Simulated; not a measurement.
# N on W (Tungsten) (100), part 3 of 4

The task, for W (Tungsten): cut and relax a (100) slab, then compare the adsorption sites of N.

DFT PBE, scalar-relativistic, plane waves, PAW. The steps go on from the part before.

### Step 5. Start: N, bridge (W-W)

input.yaml reads:

```yaml
crystal:
  lattice:
    - [4.5022272037, 0.0, 0.0]
    - [0.0, 4.5022272037, 0.0]
    - [0.0, 0.0, 25.3671107724]
  atoms:
    - { symbol: W, position: [0.0, 0.5, 0.3350795475] }
    - { symbol: W, position: [0.5, 0.0, 0.3350795475] }
    - { symbol: W, position: [0.0, 0.0, 0.3978292122] }
    - { symbol: W, position: [0.5, 0.5, 0.3978292122] }
    - { symbol: W, position: [0.0, 0.5, 0.4593318906] }
    - { symbol: W, position: [0.5, 0.0, 0.4593318906] }
    - { symbol: W, position: [0.0, 0.0, 0.5242301518] }
    - { symbol: W, position: [0.5, 0.5, 0.5242301518] }
    - { symbol: W, position: [0.0, 0.5, 0.5795278941] }
    - { symbol: W, position: [0.5, 0.0, 0.5795278941] }
    - { symbol: "N", position: [0.75, 0.25, 0.647332226] }
basis:
  ecutwfc: 420
kpoints:
  mp_grid: { grid: [7, 7, 1] }
hamiltonian:
  xc: pbe
scf:
  occupations: { method: gaussian, width: 0.1 }
output:
  forces: true
  eigenvalues: true
  write_density: true
  write_potential: true
  elf: true
  volumetric_format: npy
relax:
  adjacent_minimum: "off"
  f_tol: 0.03
  max_steps: 70
  constraints: [{ sites: [0, 1, 2, 3] }]
efield:
  axis: 3
  dipole_correction: true
```

Started as:

```sh
> dft run input.yaml --threads 2 --pin off --max-ram 5120MiB --backend cpu --events-out ev --progress --plain --runs-dir out
```

Standard output:

```text
Warning: RAYON_NUM_THREADS=2 ignored (pool sized by the plan → 2); use --threads N
Engine: dft, x86_64-unknown-linux-gnu
Pseudopotentials: kind: paw
Pseudopotential: W, paw, valence charge 14, recommended cutoff 420 eV (normal), W.paw
Pseudopotential: N, paw, valence charge 5, recommended cutoff 420 eV (normal), N.paw
Functional definition: PBE
  parameter kappa = 0.804
  parameter beta = 0.06672455060314922
  exchange = pbe_x(kappa = kappa, mu = beta*pi^2/3)
  correlation = pbe_c(beta = beta)
Crystal: 11 atoms, lattice volume = 514.193 Å³
Basis set: ecut = 420 eV, 10101 PW (Γ), exchange–correlation on 64×64×360 points (8 copies of the dense FFT grid, shifted against one another)
Bands: 87, of which v1, the nominal top of the filled ones, is band 73 counted from 1 (72 counted from 0)
Symmetry: 4 space group operations
Space group: Cmm2 (ITA 35), of the structure as read, at distance tolerance 8.0e-5 Å
k-points: 16 of 49
Non-local potential: W, projectors of the file, l = 0: 3, l = 1: 2, l = 2: 2, l = 3: 1
Non-local potential: N, projectors of the file, l = 0: 2, l = 1: 2, l = 2: 1
PAW form: soft (Blöchl's): semilocal exchange-correlation on the pseudo side does not see the compensation charge
PAW one-centre angular grid: W, 590 points (default); XC on 64 Gauss nodes
PAW one-centre angular grid: N, 110 points (default); XC on 64 Gauss nodes
Initial density: superposition of atomic densities (neutral atoms: chi_scale 0, normalization atom), corrected by the library's trained network
Initial wavefunctions: pseudopotential atomic-orbital guess
Functional: x = pbe(κ = 0.804, μ = 0.2195149727645171), c = pbe(β = 0.06672455060314922)
SCF iter   1: F=—  HF=-104220.749295 eV  |F-HF|=—  |Δ(HF+E_count)|=         —  Δρ=7.15e-3  dr2=1.36e0  ethr=1.77e-3  p=-0.256 e·Å  D=-9.01e-2 V/Å  ΔV_dip=2.29 eV  dr2_dipole=2.63e-1  V_vac-E_F(+/−)=6.61/4.33 eV  ⟨swp⟩=9.5  Hψ=7010  notcnv=0
efield: sawtooth ramp at fractional position 0.9412 (placed from the atoms, in the widest stretch of the axis that holds none; the zero of the levels goes with the place), width 0.1000; the density the first Hamiltonian is built on has a dipole p = -0.256 e·Å; the dipole correction subtracts the counter field D = -9.01e-2 V/Å, which shifts the + side's vacuum level by +2.29 eV against the − side's; the planar-averaged density in the ramp window peaks in size at 3.3e-5 e/Å³
preconditioner: auto → LDOS  [metal: Δε(μ)=0.005 eV  Ē_g=4.524 eV  σ=0.100 eV  W_gap=0.03  n_scr=104 (ndim 8)  ℏωp=13.2 eV  f_vac=0.584  D(μ)=13.29/eV (n_scr^D=96)  β→1.0]
SCF iter   2: F=—  HF=-104220.706117 eV  |F-HF|=—  |Δ(HF+E_count)|=   4.32e-2  Δρ=4.05e-3  dr2=1.71e-1  ethr=9.41e-4  p=-0.262 e·Å  D=-9.23e-2 V/Å  ΔV_dip=2.34 eV  dr2_dipole=4.32e-3  V_vac-E_F(+/−)=6.61/4.27 eV  ⟨swp⟩=2.2  Hψ=1853  notcnv=0  defer=97
SCF iter   3: F=—  HF=-104220.696290 eV  |F-HF|=—  |Δ(HF+E_count)|=   9.83e-3  Δρ=1.48e-3  dr2=3.77e-2  ethr=1.18e-4  p=-0.271 e·Å  D=-9.52e-2 V/Å  ΔV_dip=2.42 eV  dr2_dipole=9.60e-4  V_vac-E_F(+/−)=6.67/4.25 eV  ⟨swp⟩=2.0  Hψ=1927  notcnv=0  defer=96
SCF iter   4: F=—  HF=-104220.694316 eV  |F-HF|=—  |Δ(HF+E_count)|=   1.97e-3  Δρ=3.13e-4  dr2=1.42e-3  ethr=2.60e-5  p=-0.271 e·Å  D=-9.52e-2 V/Å  ΔV_dip=2.42 eV  dr2_dipole=1.94e-4  V_vac-E_F(+/−)=6.66/4.25 eV  ⟨swp⟩=2.0  Hψ=1746  notcnv=0  defer=96
SCF iter   5: F=—  HF=-104220.694028 eV  |F-HF|=—  |Δ(HF+E_count)|=   2.88e-4  Δρ=1.36e-4  dr2=1.47e-4  ethr=9.80e-7  p=-0.271 e·Å  D=-9.53e-2 V/Å  ΔV_dip=2.42 eV  dr2_dipole=1.02e-5  V_vac-E_F(+/−)=6.66/4.24 eV  ⟨swp⟩=2.1  Hψ=1917  notcnv=0  defer=49
SCF iter   6: F=-104220.694098 eV  HF=-104220.694094 eV  |F-HF|=3.65e-6  |Δ(HF+E_count)|=   6.65e-5  Δρ=5.46e-5  dr2=2.11e-5  ethr=1.55e-8  p=-0.271 e·Å  D=-9.54e-2 V/Å  ΔV_dip=2.42 eV  dr2_dipole=3.06e-6  V_vac-E_F(+/−)=6.66/4.24 eV  ⟨swp⟩=25.7  Hψ=16682  notcnv=0
SCF 1 converged in 6 iterations: F = -104220.694098 eV  dr2 = 2.11e-5
relax step   1: F+E_penalty+E_count = -104220.69409765 eV  Δ(F+E_penalty+E_count) = +0.000e0 eV  max|allowed force component| = 5.282e0 eV/Å  Δτ_max = 0.0000 Å  (6 SCF iters, dr2 threshold 2.25e-5 eV, accepted)
[... 13 lines left out ...]
relax step   2: F+E_penalty+E_count = -104222.91313189 eV  Δ(F+E_penalty+E_count) = -2.219e0 eV  max|allowed force component| = 3.589e0 eV/Å  Δτ_max = 0.1949 Å  (7 SCF iters, dr2 threshold 1.00e-4 eV, accepted)
[... 11 lines left out ...]
relax step   3: F+E_penalty+E_count = -104222.87188902 eV  Δ(F+E_penalty+E_count) = +4.124e-2 eV  max|allowed force component| = 6.119e0 eV/Å  Δτ_max = 0.1948 Å  (7 SCF iters, dr2 threshold 1.00e-4 eV, rejected (line search))
[... 14 lines left out ...]
relax step   4: F+E_penalty+E_count = -104223.48632496 eV  Δ(F+E_penalty+E_count) = -5.732e-1 eV  max|allowed force component| = 5.621e-1 eV/Å  Δτ_max = 0.0945 Å  (9 SCF iters, accepted)
[... 10 lines left out ...]
relax step   5: F+E_penalty+E_count = -104223.48006097 eV  Δ(F+E_penalty+E_count) = +6.264e-3 eV  max|allowed force component| = 3.442e-1 eV/Å  Δτ_max = 0.0677 Å  (6 SCF iters, dr2 threshold 1.97e-5 eV, rejected (line search))
[... 12 lines left out ...]
relax step   6: F+E_penalty+E_count = -104223.51066072 eV  Δ(F+E_penalty+E_count) = -2.434e-2 eV  max|allowed force component| = 2.451e-2 eV/Å  Δτ_max = 0.0275 Å  (9 SCF iters, accepted)
SCF converged after 9 iterations
Free energy (F): -104223.510661 eV
Harris-Foulkes:  -104223.510661 eV  (|F-HF|=2.81e-8)
Internal energy: -104223.452621 eV  (E = F + TS)
E sigma→0 (E₀):  -104223.481641 eV
Entropy (-TS):   -0.058039 eV (-5.276 meV/atom)
Fermi energy:    3.943423 eV
Dipole field:    D = -0.039921 V/Å  (p = -0.113439 e·Å, saw-weighted, corrected)
Work function:   Φ+ = 5.2362 eV   Φ− = 4.2235 eV
Levels:          The Fermi level and band energies are counted from a zero that moves with the ramp; work functions are not
--- Per-component energies (eV) ---
  E_band       = -3415.672650
  E_kinetic    = 4601.386173
  E_local      = -187528.393313  (includes V_loc(G=0)·N_el)
  E_nonlocal   = 58.315932
  E_hartree    = 91583.691022
  E_xc         = -2713.454978
  E_vxc        = -2442.868673  (∫ρ·V_xc dr)
  E_paw        = -85751.541496  (= ΣΔE_a)
  E_vpaw       = -1267.788765  (= ΣTr[D̂ρ^β])
  E_aug_tail   = -0.000487  (compensation charges beyond the density's cutoff)
  E_efield     = 0.002264  (sawtooth field / dipole correction)
  E_vefield    = -3.666198  (∫n·V_field dr)
  E_ewald      = 75526.542261
  E_smearing   = -0.058039  (= −TS)
  E_closure    = -0.000000  (closes the sum)
  Σ components = -104223.510661   (vs F -104223.510661, Δ=0.00e0)
--- Forces (eV/Å), atoms counted from 1 ---
  atom   1  W     -0.01399992    -0.01399992     1.67066763
  atom   2  W      0.01399992     0.01399992     1.67066763
  atom   3  W      0.09196056    -0.09196056    -1.66693058
  atom   4  W     -0.09196056     0.09196056    -1.66693058
  atom   5  W      0.00195190     0.00195190    -0.00534231
  atom   6  W     -0.00195190    -0.00195190    -0.00534231
  atom   7  W     -0.00928616     0.00928616    -0.00096504
  atom   8  W      0.00928616    -0.00928616    -0.00096504
  atom   9  W     -0.01836127    -0.01836127    -0.00974932
  atom  10  W      0.01836127     0.01836127    -0.00974932
  atom  11  N      0.00000000    -0.00000000     0.02451151
  max |Σ_I F_I| component: 1.28e-4 eV/Å
--- Band table (eV; the first three rows and the last of 16) ---
  k-point 0: bands = ["-70.2698", "-70.2274", "-70.0552", "-70.0009", "-69.9842", "-69.9533", "-69.8648", "-69.8495", "-69.8368", "-69.8223", "-35.0032", "-34.8445", "-34.7879", "-34.7042", "-34.6324", "-34.5736", "-34.5625", "-34.5204", "-34.5158", "-34.4374", "-34.4113", "-34.3834", "-34.3451", "-34.3370", "-34.3295", "-34.2183", "-34.1590", "-34.1297", "-34.0986", "-34.0663", "-34.0025", "-33.9684", "-33.9678", "-33.8673", "-33.8627", "-33.7863", "-33.7551", "-33.7393", "-33.7263", "-33.7201", "-10.2572", "-4.7099", "-2.7881", "-1.7119", "-1.4902", "-1.3356", "-1.1666", "-0.8946", "-0.5753", "-0.4462", "-0.3987", "-0.1169", "0.4154", "0.6026", "0.6679", "0.6771", "0.9098", "1.1055", "1.1932", "1.6177", "1.6597", "2.4006", "2.4509", "2.9119", "2.9763", "3.0221", "3.1927", "3.3507", "3.4351", "3.5898", "3.6914", "4.1348", "4.2319", "4.2979", "4.6108", "5.3751", "5.5226", "5.5938", "5.7850", "5.7989", "5.9164", "6.0693", "6.0746", "6.4129", "6.5604", "6.5685", "6.6915"]
[... 3 lines left out ...]
--- Relaxed structure (6 steps of the walk, 4 accepted, 0 SCFs on fresh bases) ---
  F+E_penalty+E_count = -104223.51066072 eV   max|allowed force component| = 2.451e-2 eV/Å
  atoms:
    - { symbol: W, position: [0.0, 0.5, 0.33507954750000013] }
    - { symbol: W, position: [0.5, 0.0, 0.33507954750000013] }
    - { symbol: W, position: [0.0, 0.0, 0.39782921220000006] }
    - { symbol: W, position: [0.5, 0.5, 0.39782921220000006] }
    - { symbol: W, position: [-0.0022102203083528543, 0.49778977969164706, 0.45974610486077766] }
    - { symbol: W, position: [0.5022102203083529, 0.0022102203083528543, 0.45974610486077766] }
    - { symbol: W, position: [0.001250538468181736, -0.0012505384681817373, 0.5228382007884512] }
    - { symbol: W, position: [0.49874946153181826, 0.5012505384681818, 0.5228382007884512] }
    - { symbol: W, position: [-0.030543641077303365, 0.4694563589226966, 0.5853553541509458] }
    - { symbol: W, position: [0.5305436410773035, 0.030543641077303372, 0.5853553541509458] }
    - { symbol: N, position: [0.75, 0.25, 0.6352586495579704] }
```

Run time: 2.4 min. Hardware: 2 threads of Intel Xeon 6975P-C (Granite Rapids), shared host; peak memory 1.2 GiB.

Relaxation path:

```
step  E - E(step 1) (eV/cell)  largest force component (eV/Å)
   1                   0.0000                          5.2819
   2                  -2.2190                          3.5888
   3                  -2.1778                          6.1189
   4                  -2.7922                          0.5621
   5                  -2.7860                          0.3442
   6                  -2.8166                          0.0245
```

Step 1 is the start. Steps 3, 5 were tried and not accepted.

This gives work function 5.24 eV (top face), 4.22 eV (bottom face); dipole along +c -0.113 e·Å per cell.

Axes a, b and c in the maps are those of this run's conventional cell (a, b, c = 6.367, 6.367, 25.367 Å).

Density in a lattice plane of the grid's cell (edges 6.37 and 25.37 Å, at 0.250 of the third edge), which holds W and N.

Values in e/Å³, 12 rows by 6 columns:
```
0.00 0.00 0.00 0.00 0.00 0.00
0.00 0.00 0.00 0.00 0.00 0.00
0.00 0.00 0.00 0.00 0.00 0.00
0.00 0.01 0.09 0.66 0.09 0.01
0.18 2.35 5.06 0.43 5.06 2.35
0.27 0.41 0.41 0.26 0.41 0.41
0.26 0.37 0.38 0.27 0.38 0.37
0.24 4.19 4.19 0.23 4.19 4.19
0.01 0.01 0.01 0.01 0.01 0.01
0.00 0.00 0.00 0.00 0.00 0.00
0.00 0.00 0.00 0.00 0.00 0.00
0.00 0.00 0.00 0.00 0.00 0.00
```
Columns run along the first of these edges and rows up along the second, over one cell in 6 and 12 even steps from the bottom left corner. Atoms in the plane (fractional): W at (0.75, 0.34), W at (0.25, 0.34), W at (0.75, 0.46), W at (0.25, 0.46), W at (0.72, 0.59), W at (0.28, 0.59), N at (0.50, 0.64).

ELF in the same plane.

Ten even steps from '0' (0.00) to '9' (0.67):
```
000000
000000
000000
000000
000000
001410
109990
679997
823732
732623
699699
566566
699699
544644
211211
000000
000000
000000
000000
000000
```
Columns run along the first of these edges and rows up along the second, over one cell in 6 and 20 even steps from the bottom left corner. Atoms in the plane (fractional): W at (0.75, 0.34), W at (0.25, 0.34), W at (0.75, 0.46), W at (0.25, 0.46), W at (0.72, 0.59), W at (0.28, 0.59), N at (0.50, 0.64).

Both are smooth fields of the valence electrons: close to the nuclei they are not physical.

The highest ELF values outside the cores: 0.87 beside N, off the lines to its neighbours, 0.7 Å from N; 0.77 in the shell around N, 0.7 Å from N; 0.61 between the atoms, 1.8 Å from W.

(Part 3 of 4 ends here.)
